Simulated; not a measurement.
**Ne⁺ in [He] 2s2 2p5: an all-electron calculation**

What are the levels of the neon ion Ne+, how large are its shells, and how does its energy divide?

The numbers are computed with a radial shooting solver on a logarithmic mesh, Libxc functionals (Dirac Kohn-Sham, LDA (Slater exchange, Perdew-Wang correlation), spin-unpolarised, spherical densities, finite nucleus; open shells fill j = l - 1/2 first), except any that are marked as measured or tabulated.

## (1) Starting point

* element: neon (Z = 10)
* charge: +1
* electrons: 9
* configuration: [He] 2s2 2p5
* nuclear rms radius: 3.0055 fm

## (2) The run

Settings of this run:

```text
Z 10
configuration [He] 2s2 2p5
relativity Dirac
functional lda,pw
spin unpolarised
j_filling energy
nucleus finite rms 3.0055 fm
c 137.035999084
```

What does the calculation give?

**Answer**, as computed:

```
                        quantity                    value
                    total energy       -127.54368 hartree
exchange-correlation share of it                   8.74 %
                            −T/E                   0.9987
          highest occupied level        2p3/2, -32.390 eV
    most extended occupied level  2p3/2, <r> = 0.884 bohr
 radius at density 0.001 e/bohr³                2.63 bohr
    maxima of the radial density                        2
         ionisation energy, NIST         40.963 (exp.) eV
```

What this shows: The radial density shows 2 maxima for 2 occupied principal shells. Minus the highest eigenvalue, 32.390 eV, is 79 % of the tabulated ionisation energy (40.963 eV); the potential of a semilocal functional falls off too fast, so its top eigenvalue is too shallow. Spin polarisation and multiplet splitting are left out.

**Sources of the measured values.**

NIST reports: ionisation energy of Ne⁺ 40.963 eV.

Time and hardware: the run behind this took 0.05 s of wall time on one thread (processor not recorded).
